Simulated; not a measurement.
# SiAs+ (singlet): correlated methods under varied settings at distance Si1–As2 = 3.763 Å, part 3 of 3

Gaussian basis; the settings change from run to run. The steps go on from the part before.

## 9. CCSDT(Q)/B on UHF/cc-pVDZ

Input file in.yaml:

```yaml
crystal:
  periodic: [false, false, false]
  atoms:
    - {symbol: Si, position_ang: [0.000000, 0.000000, 0.000000]}
    - {symbol: As, position_ang: [0.000000, 0.000000, 3.763000]}
basis:
  gaussian: {orbitals: cc-pVDZ}
total_charge: 1
magnetization: {spin_polarized: true, initial_magnetization: 0}
correlation: {method: ccsdt_q_b, electrons: outside_noble_gas}
```

Command:

```bash
dft run in.yaml --threads 1 --pin off --events-out ev --progress --plain --max-ram 2393MiB
```

Standard output, cut to the lines that bear on the results:

```text
Functional definition: HF
  name "HF"
  cite "Fock, Z. Phys. 61, 126 (1930) doi:10.1007/BF01340294"
  parent pbe
[...]
837 factors; integrals over basis functions are off by at most 2.1e-7 eV
[...]
mean field -68646.72109732 eV, -2522.7204699078 hartree, gradient 2.8e-6 eV, S^2 2.039363; 44 other end points of the search recorded, 0 dependent functions left out
determinant -68646.72109732 eV, -2522.7204699078 hartree, with singles and doubles -68650.19440716 eV, -2522.8481116900 hartree
[...]
second order -2.37901975 eV of doubles, -0.00000000 eV of singles
cycle   1  -3.02793819 eV  change   -6.5e-1 eV  update   8.7e-2
[...]
cycle  89  -4.05836230 eV  change   -8.7e-9 eV  update   3.1e-7
perturbative correction -0.16036383 eV, -0.0058932621 hartree
WARN: in the space of 8 natural orbitals, full CI finds another state of this spin 0.134 eV below this run's state, or below the method's energy where it doesn't find this run's state
WARN: the results are in doubt because among natural orbitals full CI differs from the method by +1.309 eV
Total energy: -68650.93982345 eV, -2522.8755052336 hartree
In doubt: among natural orbitals full CI differs from the method by +1.309 eV
```

Wall time 55 s (1 thread of Arm Neoverse V2, shared host).

From the report: ⟨S²⟩ of the determinant 2.039 (pure singlet: 0.00); correlation -4.2187 eV; T1 0.027; largest double amplitude 0.56. The determinant is far from a pure spin state, so its energy mixes those of several spin states (harmless only where they are near-degenerate, as at dissociation). The program marks this result as in doubt; its last lines say why.

## 10. CCSD/cc-pVDZ

Input file in.yaml:

```yaml
crystal:
  periodic: [false, false, false]
  atoms:
    - {symbol: Si, position_ang: [0.000000, 0.000000, 0.000000]}
    - {symbol: As, position_ang: [0.000000, 0.000000, 3.763000]}
basis:
  gaussian: {orbitals: cc-pVDZ, fitting: {mean_field: def2-universal-jkfit}}
total_charge: 1
magnetization: {spin_polarized: true, initial_magnetization: 0}
hamiltonian: {xc: {name: r2SCAN}}
correlation: {method: ccsd, electrons: all}
```

Same command.

Standard output, cut to the lines that bear on the results:

```text
Functional definition: r2SCAN
  name "r2SCAN"
  cite "Furness, Kaplan, Ning, Perdew & Sun, J. Phys. Chem. Lett. 11, 8208 (2020) doi:10.1021/acs.jpclett.0c02405"
  cite "Furness, Kaplan, Ning, Perdew & Sun, J. Phys. Chem. Lett. 11, 9248 (2020) doi:10.1021/acs.jpclett.0c03077"
  parent r2scan
[...]
394 factors; integrals over basis functions are off by at most 1.8e-2 eV
[...]
mean field -68703.85495865 eV, -2524.8201005849 hartree, gradient 1.4e-9 eV, S^2 1.998811; 27 other end points of the search recorded, 0 dependent functions left out
reference -68646.27288111 eV, -2522.7039982660 hartree; 23, 23 occupied and 22, 22 virtual orbitals, 394 factors
second order -3.46326676 eV of doubles, -0.33364941 eV of singles
cycle   1  -4.13210138 eV  change   -6.2e-1 eV  update   8.1e-2
[...]
cycle  18  -4.69704623 eV  change   -1.0e-5 eV  update   1.5e-5
WARN: the results are in doubt because among natural orbitals the method converges to other amplitudes
Total energy: -68650.96992734 eV, -2522.8766115310 hartree
In doubt: among natural orbitals the method converges to other amplitudes
```

Run time: 92 s. Hardware: 1 thread of Arm Neoverse V2, shared host.

From the report: ⟨S²⟩ of the determinant 1.999 (pure singlet: 0.00); correlation -4.6970 eV; T1 0.015; largest double amplitude 0.22. The determinant is far from a pure spin state, so its energy mixes those of several spin states (harmless only where they are near-degenerate, as at dissociation). The orbitals are Kohn-Sham ones, so correlation energy and T1 don't compare with those on Hartree-Fock orbitals. Mind the lines of doubt at the end of the log.

## 11. The runs in one table

 † marks a result that the program doubts.

```csv
level,correlated,functions,energy (eV),time
BCCD/cc-pVDZ (on PBE orbitals) †,outside noble gas,45,-68648.8260,6 s
"NEVPT4(SD)(8,5)/def2-SVP",outside noble gas,50,-68640.0678,8 s
"MRCISD+Q(4,8)/cc-pVDZ (mean of several states) †",outside noble gas,45,-68650.3211,37 s
HF/cc-pVDZ (beside a point charge),,45,-68643.7894,6.5 s
CCSD(T) on RHF/pcseg-2 †,outside noble gas,77,-68651.9476,26 s
"MRCISD+Q(2,3)/STO-3G (lowest root of an average) †",outside noble gas,27,-67881.1854,5.5 s
"MRCISD+Q(relaxed)(4,5)/STO-3G (mean of several states) †",outside noble gas,27,-67880.7290,4.7 s
CCSDT(Q)/B on UHF/cc-pVDZ †,outside noble gas,45,-68650.9398,55 s
CCSD/cc-pVDZ (on r2SCAN orbitals) †,all,45,-68650.9699,92 s
```

## 12. What came out

The summary covers parts 1 to 3.

```
quantity                                                            value
    runs                                                                9
quickest  MRCISD+Q(relaxed)(4,5)/STO-3G (mean of several states) †, 4.7 s
 slowest                        CCSD/cc-pVDZ (on r2SCAN orbitals) †, 92 s
```

In words: Total energies in different bases, with other cores or another treatment of relativity can't be set against each other. CCSD/cc-pVDZ (on r2SCAN orbitals) † took 20 times as long as MRCISD+Q(relaxed)(4,5)/STO-3G (mean of several states) †; the jobs differ in more than the method.
